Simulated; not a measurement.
# Si: single points about a listed cell

How do energy, forces, pressure and gap of Si change under random distortions, further strains and shifts, other functionals? Each case is one self-consistent run.

Program: an electronic-structure code. Level of theory: DFT PBE, scalar-relativistic, plane waves, PAW. These are calculated values, not measurements.

1 further run of the same task is left out (it didn't finish).

**1. The system as given**

It takes space group Cmce (No. 64, orthorhombic). The conventional cell has a = 8.750 Å, b = 5.155 Å, c = 5.183 Å, α = 90.00°, β = 90.00°, γ = 90.00°. Si (site symmetry m) is surrounded by 11 Si at 2.41 to 2.84 Å. Si (site symmetry 2) has 10 Si at 2.60 to 2.84 Å as nearest neighbours.

As a file:

```cif
data_structure
_symmetry_space_group_name_H-M 'Cmce'
_symmetry_Int_Tables_number 64
_cell_length_a 8.7504
_cell_length_b 5.1547
_cell_length_c 5.1831
_cell_angle_alpha 90.000
_cell_angle_beta 90.000
_cell_angle_gamma 90.000
_cell_volume 233.79
loop_
_atom_site_label
_atom_site_type_symbol
_atom_site_symmetry_multiplicity
_atom_site_Wyckoff_symbol
_atom_site_fract_x
_atom_site_fract_y
_atom_site_fract_z
_atom_site_occupancy
Si1 Si 8 f 0.50000 0.84438 0.82587 1
Si2 Si 8 d 0.70571 0.00000 0.50000 1
```

The structure comes from the Materials Project (structure only).

**2. A distortion of lower symmetry**

The change: strain xx, yy, zz, yz, xz, xy = -7.1, +3.0, +0.8, +1.8, +0.0, +0.0 %; atoms moved by 0.10 Å root mean square, at most 0.14 Å.

Input file input.yaml:

```yaml
crystal:
  lattice:
    - [4.0650187602, -2.6548447341, -0.0467530202]
    - [4.0650187602, 2.6548447341, 0.0467530202]
    - [0.0, 0.0940208354, 5.225153504]
  atoms:
    - { symbol: Si, position: [0.6534298395, 0.3535194936, 0.8060260013] }
    - { symbol: Si, position: [0.3535194936, 0.6534298395, 0.1939739987] }
    - { symbol: Si, position: [0.8673245446, 0.1501084278, 0.3301686817] }
    - { symbol: Si, position: [0.1501084278, 0.8673245446, 0.6698313183] }
    - { symbol: Si, position: [0.7116064113, 0.7116064113, 0.5] }
    - { symbol: Si, position: [0.2016837412, 0.2016837412, 0.0] }
    - { symbol: Si, position: [0.2778964817, 0.2778964817, 0.5] }
    - { symbol: Si, position: [0.7844310602, 0.7844310602, 0.0] }
basis:
  ecutwfc: 420
kpoints:
  mp_grid: { grid: [8, 8, 6] }
hamiltonian:
  xc: pbe
scf:
  occupations: { method: gaussian, width: 0.1 }
output:
  forces: true
  stress: true
  eigenvalues: true
```

Started as:

```console
> dft run input.yaml --threads 1 --pin off --max-ram 2560MiB --backend cpu --events-out ev --progress --plain --runs-dir out
```

Output, shortened:

```text
Warning: RAYON_NUM_THREADS=1 ignored (pool sized by the plan → 1); use --threads N
[...]
Pseudopotentials: kind: paw
Pseudopotential: Si, paw, valence charge 4, recommended cutoff 420 eV (normal), Si.paw
Functional definition: PBE
[...]
Crystal: 8 atoms, lattice volume = 112.744 Å³
Basis set: ecut = 420 eV, 2203 PW (Γ), exchange–correlation on 72×72×72 points (8 copies of the dense FFT grid, shifted against one another)
Bands: 24, of which v1, the nominal top of the filled ones, is band 16 counted from 1 (15 counted from 0)
Symmetry: 2 space group operations
Space group: C2 (ITA 5), of the structure as read, at distance tolerance 4.8e-5 Å
k-points: 114 of 384 (time reversal used)
[...]
SCF iter   1: F=—  HF=-5082.440474 eV  |F-HF|=—  |Δ(HF+E_count)|=         —  Δρ=3.12e-3  dr2=1.03e-2  ethr=1.77e-3  ⟨swp⟩=6.8  Hψ=15846  notcnv=0  defer=1
[...]
SCF iter   6: F=-5082.441128 eV  HF=-5082.441128 eV  |F-HF|=3.15e-10  |Δ(HF+E_count)|=   5.02e-9  Δρ=8.93e-7  dr2=9.54e-10  ethr=1.19e-10  ⟨swp⟩=6.3  Hψ=11806  notcnv=0
[...]
SCF converged after 6 iterations
Free energy (F): -5082.441128 eV
[...]
E sigma→0 (E₀):  -5082.431721 eV
Entropy (-TS):   -0.018814 eV (-2.352 meV/atom)
Fermi energy:    10.988512 eV
[...]
--- Forces (eV/Å), atoms counted from 1 ---
  atom   1  Si    -0.50375527     0.23161571     0.70136034
  atom   2  Si    -0.50375527    -0.23161571    -0.70136034
  atom   3  Si    -0.70963416     0.96930175    -0.79418994
  atom   4  Si    -0.70963416    -0.96930175     0.79418994
  atom   5  Si     0.53197169     0.00000000     0.00000000
  atom   6  Si     0.71859312     0.00000000     0.00000000
  atom   7  Si     0.94324267     0.00000000     0.00000000
  atom   8  Si     0.23297225     0.00000000     0.00000000
[...]
--- Stress (GPa, compression-positive) ---
       11.262838       0.000000       0.000000
        0.000000       2.683404      -2.723257
        0.000000      -2.723257       5.017277
  P = ⅓ Tr σ = 6.3212 GPa (63.212 kbar)
--- Band table (eV; the first three rows and the last of 114) ---
  k-point 0: bands = ["-3.7421", "1.2769", "1.7385", "2.5276", "3.2946", "3.5957", "4.6722", "4.7451", "5.1538", "7.4325", "7.5728", "8.2578", "8.3202", "8.4992", "8.9381", "9.0848", "9.5700", "10.0401", "10.0727", "10.5698", "11.3917", "15.5810", "16.0394", "16.1123"]
[...]
```

Run time: 48 s. Hardware: 1 thread of an x86-64 CPU, shared host; peak memory 0.52 GiB.

**3. Variant: xc_grid 4, ecutrho_ratio 12**

input.yaml, as its differences from that of step 2:

```diff
@@ -16,2 +16,4 @@
   ecutwfc: 420
+  xc_grid: 4
+  ecutrho_ratio: 12
 kpoints:
@@ -24,3 +26,3 @@
   forces: true
+  eigenvalues: true
   stress: true
-  eigenvalues: true
```

Started as:

```console
> dft run input.yaml --threads 1 --pin off --max-ram 2560MiB --backend cpu --events-out ev --progress --plain --runs-dir out
```

Output, shortened:

```text
Warning: RAYON_NUM_THREADS=1 ignored (pool sized by the plan → 1); use --threads N
[...]
Pseudopotentials: kind: paw
Pseudopotential: Si, paw, valence charge 4, recommended cutoff 420 eV (normal), Si.paw
Functional definition: PBE
[...]
Crystal: 8 atoms, lattice volume = 112.744 Å³
Basis set: ecut = 420 eV, 2203 PW (Γ), exchange–correlation on 240×240×256 points (64 copies of the dense FFT grid, shifted against one another)
Bands: 24, of which v1, the nominal top of the filled ones, is band 16 counted from 1 (15 counted from 0)
Symmetry: 2 space group operations
Space group: C2 (ITA 5), of the structure as read, at distance tolerance 4.8e-5 Å
k-points: 114 of 384 (time reversal used)
[...]
SCF iter   1: F=—  HF=-5082.440538 eV  |F-HF|=—  |Δ(HF+E_count)|=         —  Δρ=3.14e-3  dr2=1.03e-2  ethr=1.77e-3  ⟨swp⟩=6.8  Hψ=15832  notcnv=0  defer=1
[...]
SCF converged after 6 iterations
Free energy (F): -5082.441125 eV
[...]
E sigma→0 (E₀):  -5082.431718 eV
Entropy (-TS):   -0.018814 eV (-2.352 meV/atom)
Fermi energy:    10.988512 eV
[...]
--- Forces (eV/Å), atoms counted from 1 ---
  atom   1  Si    -0.50375525     0.23161552     0.70135995
  atom   2  Si    -0.50375525    -0.23161552    -0.70135995
  atom   3  Si    -0.70963433     0.96930168    -0.79418923
  atom   4  Si    -0.70963433    -0.96930168     0.79418923
  atom   5  Si     0.53197164     0.00000000     0.00000000
  atom   6  Si     0.71859343     0.00000000     0.00000000
  atom   7  Si     0.94324285     0.00000000     0.00000000
  atom   8  Si     0.23297205     0.00000000     0.00000000
[...]
--- Stress (GPa, compression-positive) ---
       11.262854       0.000000       0.000000
        0.000000       2.683419      -2.723255
        0.000000      -2.723255       5.017292
  P = ⅓ Tr σ = 6.3212 GPa (63.212 kbar)
--- Band table (eV; the first three rows and the last of 114) ---
[... band rows left out ...]
[...]
```

Wall time 61 s (1 thread of an x86-64 CPU, shared host); peak memory 1.1 GiB.

| run | ending | energy change | pressure (GPa) | gap (eV) | force (eV/Å) | cycles | time |
| --- | --- | --- | --- | --- | --- | --- | --- |
| step 2 | converged | 0 | 6.3 | 0.00 | 1.44 | 6 | 48 s |
| variant | converged | 0.0 meV/atom | 6.3 | 0.00 | 1.44 | 6 | 61 s |

Changing the numerical grids hardly moves the energy: 0.0 meV/atom.

**4. A random distortion, cell strained**

The change: strain xx, yy, zz, yz, xz, xy = +2.2, -3.0, +0.8, +1.3, -0.6, +1.0 %; atoms moved by 0.15 Å root mean square, at most 0.23 Å.

Input file input.yaml:

```yaml
crystal:
  lattice:
    - [4.4448721518, -2.455859085, -0.0622363438]
    - [4.4964190318, 2.543363525, 0.0063210066]
    - [-0.0331197981, 0.0689347911, 5.2238577373]
  atoms:
    - { symbol: Si, position: [0.6890637068, 0.3167142857, 0.8296727677] }
    - { symbol: Si, position: [0.3253588743, 0.6606624064, 0.1517166297] }
    - { symbol: Si, position: [0.8560464825, 0.1350168281, 0.3157408622] }
    - { symbol: Si, position: [0.1702214344, 0.8398260558, 0.6771243661] }
    - { symbol: Si, position: [0.7016370388, 0.6920612895, 0.5205708319] }
    - { symbol: Si, position: [0.1726033386, 0.2448172146, 0.0267582881] }
    - { symbol: Si, position: [0.265484882, 0.3161300423, 0.4974821857] }
    - { symbol: Si, position: [0.819580017, 0.7947715319, -0.0190640021] }
basis:
  ecutwfc: 420
kpoints:
  mp_grid: { grid: [8, 8, 6] }
hamiltonian:
  xc: pbe
scf:
  occupations: { method: gaussian, width: 0.1 }
output:
  forces: true
  stress: true
  eigenvalues: true
```

Started as:

```console
> dft run input.yaml --threads 1 --pin off --max-ram 2560MiB --backend cpu --events-out ev --progress --plain --runs-dir out
```

Output, shortened:

```text
Warning: RAYON_NUM_THREADS=1 ignored (pool sized by the plan → 1); use --threads N
[...]
Pseudopotentials: kind: paw
Pseudopotential: Si, paw, valence charge 4, recommended cutoff 420 eV (normal), Si.paw
Functional definition: PBE
[...]
Crystal: 8 atoms, lattice volume = 116.714 Å³
Basis set: ecut = 420 eV, 2299 PW (Γ), exchange–correlation on 72×72×72 points (8 copies of the dense FFT grid, shifted against one another)
Bands: 24, of which v1, the nominal top of the filled ones, is band 16 counted from 1 (15 counted from 0)
Symmetry: 1 space group operations
Space group: P1 (ITA 1), of the structure as read, at distance tolerance 4.9e-5 Å
k-points: 196 of 384 (time reversal used)
[...]
SCF iter   1: F=—  HF=-5082.619678 eV  |F-HF|=—  |Δ(HF+E_count)|=         —  Δρ=3.42e-3  dr2=1.08e-2  ethr=1.77e-3  ⟨swp⟩=6.9  Hψ=27519  notcnv=0
[...]
SCF iter   6: F=-5082.620998 eV  HF=-5082.620998 eV  |F-HF|=4.61e-10  |Δ(HF+E_count)|=   1.02e-9  Δρ=9.52e-7  dr2=1.32e-9  ethr=1.40e-10  ⟨swp⟩=6.3  Hψ=19536  notcnv=0
[...]
SCF converged after 6 iterations
Free energy (F): -5082.620998 eV
[...]
E sigma→0 (E₀):  -5082.614496 eV
Entropy (-TS):   -0.013004 eV (-1.626 meV/atom)
Fermi energy:    10.427096 eV
[...]
--- Forces (eV/Å), atoms counted from 1 ---
  atom   1  Si    -0.32234935     0.79572628    -0.17237843
  atom   2  Si     0.55409204    -0.94980667     0.45483119
  atom   3  Si    -0.20170329     0.57346618     0.17950866
  atom   4  Si     0.20590516    -0.32361520    -0.20838799
  atom   5  Si     0.00750802     0.34124418    -0.28356901
  atom   6  Si     0.15935751    -0.90444922    -0.16008870
  atom   7  Si     0.33180962    -0.49328940     0.18082863
  atom   8  Si    -0.73461763     0.96072477     0.00925448
[...]
--- Stress (GPa, compression-positive) ---
        2.642743      -1.220238      -0.327589
       -1.220238       7.010908      -2.223708
       -0.327590      -2.223708       1.235281
  P = ⅓ Tr σ = 3.6296 GPa (36.296 kbar)
--- Band table (eV; the first three rows and the last of 196) ---
[... band rows left out ...]
[...]
```

Run time: 94 s. Hardware: 1 thread of an x86-64 CPU, shared host; peak memory 0.68 GiB.

Sizes of the forces (eV/Å): Si1 0.88, Si2 1.19, Si3 0.63, Si4 0.44, Si5 0.44, Si6 0.93, Si7 0.62, Si8 1.21.

**5. Another functional, on a distorted cell: PBEsol**

The change: strain xx, yy, zz, yz, xz, xy = +0.1, +0.1, +0.1, +0.0, +0.0, +0.0 %.

Input file input.yaml:

```yaml
crystal:
  lattice:
    - [4.3777158765, -2.5788130861, 0.0]
    - [4.3777158765, 2.5788130861, 0.0]
    - [0.0, 0.0, 5.1860213482]
  atoms:
    - { symbol: Si, position: [0.65562, 0.34438, 0.82587] }
    - { symbol: Si, position: [0.34438, 0.65562, 0.17413] }
    - { symbol: Si, position: [0.84438, 0.15562, 0.32587] }
    - { symbol: Si, position: [0.15562, 0.84438, 0.67413] }
    - { symbol: Si, position: [0.705715, 0.705715, 0.5] }
    - { symbol: Si, position: [0.205715, 0.205715, 0.0] }
    - { symbol: Si, position: [0.294285, 0.294285, 0.5] }
    - { symbol: Si, position: [0.794285, 0.794285, 0.0] }
basis:
  ecutwfc: 420
kpoints:
  mp_grid: { grid: [8, 8, 8] }
hamiltonian:
  xc: pbesol
scf:
  occupations: { method: gaussian, width: 0.1 }
output:
  forces: true
  stress: true
  eigenvalues: true
```

Started as:

```console
> dft run input.yaml --threads 1 --pin off --max-ram 2560MiB --backend cpu --events-out ev --progress --plain --runs-dir out
```

Output, shortened:

```text
Warning: RAYON_NUM_THREADS=1 ignored (pool sized by the plan → 1); use --threads N
[...]
Pseudopotentials: kind: paw
Pseudopotential: Si, paw, valence charge 4, recommended cutoff 420 eV (normal), Si.paw
Functional definition: PBEsol
[...]
Crystal: 8 atoms, lattice volume = 117.093 Å³
Basis set: ecut = 420 eV, 2287 PW (Γ), exchange–correlation on 72×72×72 points (8 copies of the dense FFT grid, shifted against one another)
Bands: 24, of which v1, the nominal top of the filled ones, is band 16 counted from 1 (15 counted from 0)
Symmetry: 8 space group operations
Space group: Cmce (ITA 64), of the structure as read, at distance tolerance 4.9e-5 Å
k-points: 105 of 512
[...]
SCF iter   1: F=—  HF=-4969.460460 eV  |F-HF|=—  |Δ(HF+E_count)|=         —  Δρ=3.05e-3  dr2=6.28e-3  ethr=1.77e-3  ⟨swp⟩=6.8  Hψ=14336  notcnv=0
[...]
SCF iter   6: F=-4969.460971 eV  HF=-4969.460971 eV  |F-HF|=1.32e-10  |Δ(HF+E_count)|=   4.02e-9  Δρ=4.80e-7  dr2=2.78e-10  ethr=6.65e-11  ⟨swp⟩=5.0  Hψ=9540  notcnv=0
[...]
SCF converged after 6 iterations
Free energy (F): -4969.460971 eV
[...]
E sigma→0 (E₀):  -4969.453433 eV
Entropy (-TS):   -0.015076 eV (-1.884 meV/atom)
Fermi energy:    10.348042 eV
[...]
--- Forces (eV/Å), atoms counted from 1 ---
  atom   1  Si     0.00000000     0.00545586    -0.00218543
  atom   2  Si     0.00000000    -0.00545586     0.00218543
  atom   3  Si     0.00000000    -0.00545586    -0.00218543
  atom   4  Si     0.00000000     0.00545586     0.00218543
  atom   5  Si     0.06271276    -0.00000000     0.00000000
  atom   6  Si     0.06271276    -0.00000000    -0.00000000
  atom   7  Si    -0.06271276     0.00000000    -0.00000000
  atom   8  Si    -0.06271276     0.00000000     0.00000000
[...]
--- Stress (GPa, compression-positive) ---
       -1.578072       0.000000       0.000000
        0.000000      -2.919153       0.000000
        0.000000       0.000000      -2.554564
  P = ⅓ Tr σ = -2.3506 GPa (-23.506 kbar)
--- Band table (eV; the first three rows and the last of 105) ---
[... band rows left out ...]
[...]
```

Run time: 32 s. Hardware: 1 thread of an x86-64 CPU, shared host; peak memory 0.52 GiB.

**6. Changed: basis.precision f64, eigensolver.kind davidson**

input.yaml, as its differences from that of step 5:

```diff
@@ -16,2 +16,3 @@
   ecutwfc: 420
+  precision: f64
 kpoints:
@@ -22,5 +23,6 @@
   occupations: { method: gaussian, width: 0.1 }
+  eigensolver: { kind: davidson }
 output:
   forces: true
+  eigenvalues: true
   stress: true
-  eigenvalues: true
```

Started as:

```console
> dft run input.yaml --threads 1 --pin off --max-ram 2560MiB --backend cpu --events-out ev --progress --plain --runs-dir out
```

Output, shortened:

```text
Warning: RAYON_NUM_THREADS=1 ignored (pool sized by the plan → 1); use --threads N
[...]
Pseudopotentials: kind: paw
Pseudopotential: Si, paw, valence charge 4, recommended cutoff 420 eV (normal), Si.paw
Functional definition: PBEsol
[...]
Crystal: 8 atoms, lattice volume = 117.093 Å³
Basis set: ecut = 420 eV, 2287 PW (Γ), exchange–correlation on 72×72×72 points (8 copies of the dense FFT grid, shifted against one another)
Bands: 24, of which v1, the nominal top of the filled ones, is band 16 counted from 1 (15 counted from 0)
Symmetry: 8 space group operations
Space group: Cmce (ITA 64), of the structure as read, at distance tolerance 4.9e-5 Å
k-points: 105 of 512
[...]
SCF iter   1: F=—  HF=-4969.460416 eV  |F-HF|=—  |Δ(HF+E_count)|=         —  Δρ=3.00e-3  dr2=6.01e-3  ethr=1.77e-3  ⟨swp⟩=10.4  Hψ=14752  notcnv=1
[...]
SCF converged after 6 iterations
Free energy (F): -4969.460971 eV
[...]
E sigma→0 (E₀):  -4969.453433 eV
Entropy (-TS):   -0.015076 eV (-1.884 meV/atom)
Fermi energy:    10.348042 eV
[...]
--- Forces (eV/Å), atoms counted from 1 ---
  atom   1  Si     0.00000000     0.00545500    -0.00218629
  atom   2  Si     0.00000000    -0.00545500     0.00218629
  atom   3  Si     0.00000000    -0.00545500    -0.00218629
  atom   4  Si     0.00000000     0.00545500     0.00218629
  atom   5  Si     0.06271220    -0.00000000     0.00000000
  atom   6  Si     0.06271220    -0.00000000    -0.00000000
  atom   7  Si    -0.06271220     0.00000000    -0.00000000
  atom   8  Si    -0.06271220     0.00000000     0.00000000
[...]
--- Stress (GPa, compression-positive) ---
       -1.578071       0.000000       0.000000
        0.000000      -2.919144       0.000000
        0.000000       0.000000      -2.554558
  P = ⅓ Tr σ = -2.3506 GPa (-23.506 kbar)
--- Band table (eV; the first three rows and the last of 105) ---
[... band rows left out ...]
[...]
```

Run time: 52 s. Hardware: 1 thread of an x86-64 CPU, shared host; peak memory 0.46 GiB.

| run | ending | energy change | pressure (GPa) | gap (eV) | force (eV/Å) | cycles | time |
| --- | --- | --- | --- | --- | --- | --- | --- |
| step 5 | converged | 0 | -2.4 | 0.00 | 0.06 | 6 | 32 s |
| variant | converged | 0.0 meV/atom | -2.4 | 0.00 | 0.06 | 6 | 52 s |

Energy and cycle count are those of the reference, so the change (arithmetic precision and solver) left the result and the number of cycles as they were. Cost: 52 s against 32 s.

**7. A distortion of lower symmetry**

Against the listed cell: strain xx, yy, zz, yz, xz, xy = +2.0, -8.8, -5.2, +0.0, +4.0, +0.0 %; atoms moved by 0.03 Å root mean square, at most 0.04 Å.

Input file input.yaml:

```yaml
crystal:
  lattice:
    - [4.4636452366, -2.350769689, 0.1734775523]
    - [4.4636452366, 2.350769689, 0.1734775523]
    - [0.2055086066, 0.0, 4.9152579281]
  atoms:
    - { symbol: Si, position: [0.64964126, 0.3495652124, 0.8215385292] }
    - { symbol: Si, position: [0.3502735245, 0.6514576695, 0.1742436668] }
    - { symbol: Si, position: [0.8485423305, 0.1497264755, 0.3257563332] }
    - { symbol: Si, position: [0.1504347876, 0.85035874, 0.6784614708] }
    - { symbol: Si, position: [0.7039943805, 0.7030452144, 0.4977398302] }
    - { symbol: Si, position: [0.208892002, 0.2087330707, 0.0032258638] }
    - { symbol: Si, position: [0.2912669293, 0.291107998, 0.4967741362] }
    - { symbol: Si, position: [0.7969547856, 0.7960056195, 0.0022601698] }
basis:
  ecutwfc: 420
kpoints:
  mp_grid: { grid: [8, 8, 6] }
hamiltonian:
  xc: pbe
scf:
  occupations: { method: gaussian, width: 0.1 }
output:
  forces: true
  stress: true
  eigenvalues: true
```

Started as:

```console
> dft run input.yaml --threads 1 --pin off --max-ram 2560MiB --backend cpu --events-out ev --progress --plain --runs-dir out
```

Output, shortened:

```text
Warning: RAYON_NUM_THREADS=1 ignored (pool sized by the plan → 1); use --threads N
[...]
Pseudopotentials: kind: paw
Pseudopotential: Si, paw, valence charge 4, recommended cutoff 420 eV (normal), Si.paw
Functional definition: PBE
[...]
Crystal: 8 atoms, lattice volume = 102.984 Å³
Basis set: ecut = 420 eV, 2007 PW (Γ), exchange–correlation on 72×72×72 points (8 copies of the dense FFT grid, shifted against one another)
Bands: 24, of which v1, the nominal top of the filled ones, is band 16 counted from 1 (15 counted from 0)
Symmetry: 2 space group operations
Space group: C2 (ITA 5), of the structure as read, at distance tolerance 4.7e-5 Å
k-points: 114 of 384 (time reversal used)
[...]
SCF iter   1: F=—  HF=-5081.954565 eV  |F-HF|=—  |Δ(HF+E_count)|=         —  Δρ=4.06e-3  dr2=1.44e-2  ethr=1.77e-3  ⟨swp⟩=7.3  Hψ=16273  notcnv=0  defer=3
[...]
SCF iter   6: F=-5081.954080 eV  HF=-5081.954080 eV  |F-HF|=7.59e-10  |Δ(HF+E_count)|=   2.68e-9  Δρ=1.40e-6  dr2=2.12e-9  ethr=3.13e-10  ⟨swp⟩=8.2  Hψ=11008  notcnv=0
[...]
SCF converged after 6 iterations
Free energy (F): -5081.954080 eV
[...]
E sigma→0 (E₀):  -5081.946262 eV
Entropy (-TS):   -0.015637 eV (-1.955 meV/atom)
Fermi energy:    12.217300 eV
[...]
--- Forces (eV/Å), atoms counted from 1 ---
  atom   1  Si    -0.17046143    -0.62655517    -0.69194398
  atom   2  Si     0.17016411     0.61468312     0.84158235
  atom   3  Si    -0.17016411     0.61468312    -0.84158235
  atom   4  Si     0.17046143    -0.62655517     0.69194398
  atom   5  Si     0.29345366     0.03534487    -0.08856329
  atom   6  Si     0.04497502    -0.02347244    -0.25016148
  atom   7  Si    -0.04497502    -0.02347244     0.25016148
  atom   8  Si    -0.29345366     0.03534487     0.08856329
[...]
--- Stress (GPa, compression-positive) ---
       13.413900       0.000000      -3.944298
        0.000000      25.988910       0.000000
       -3.944298       0.000000      20.908359
  P = ⅓ Tr σ = 20.1037 GPa (201.037 kbar)
--- Band table (eV; the first three rows and the last of 114) ---
[... band rows left out ...]
[...]
```

It took 45 s on 1 thread of an x86-64 CPU, shared host; peak memory 0.5 GiB.

[end of part 1 of 2]
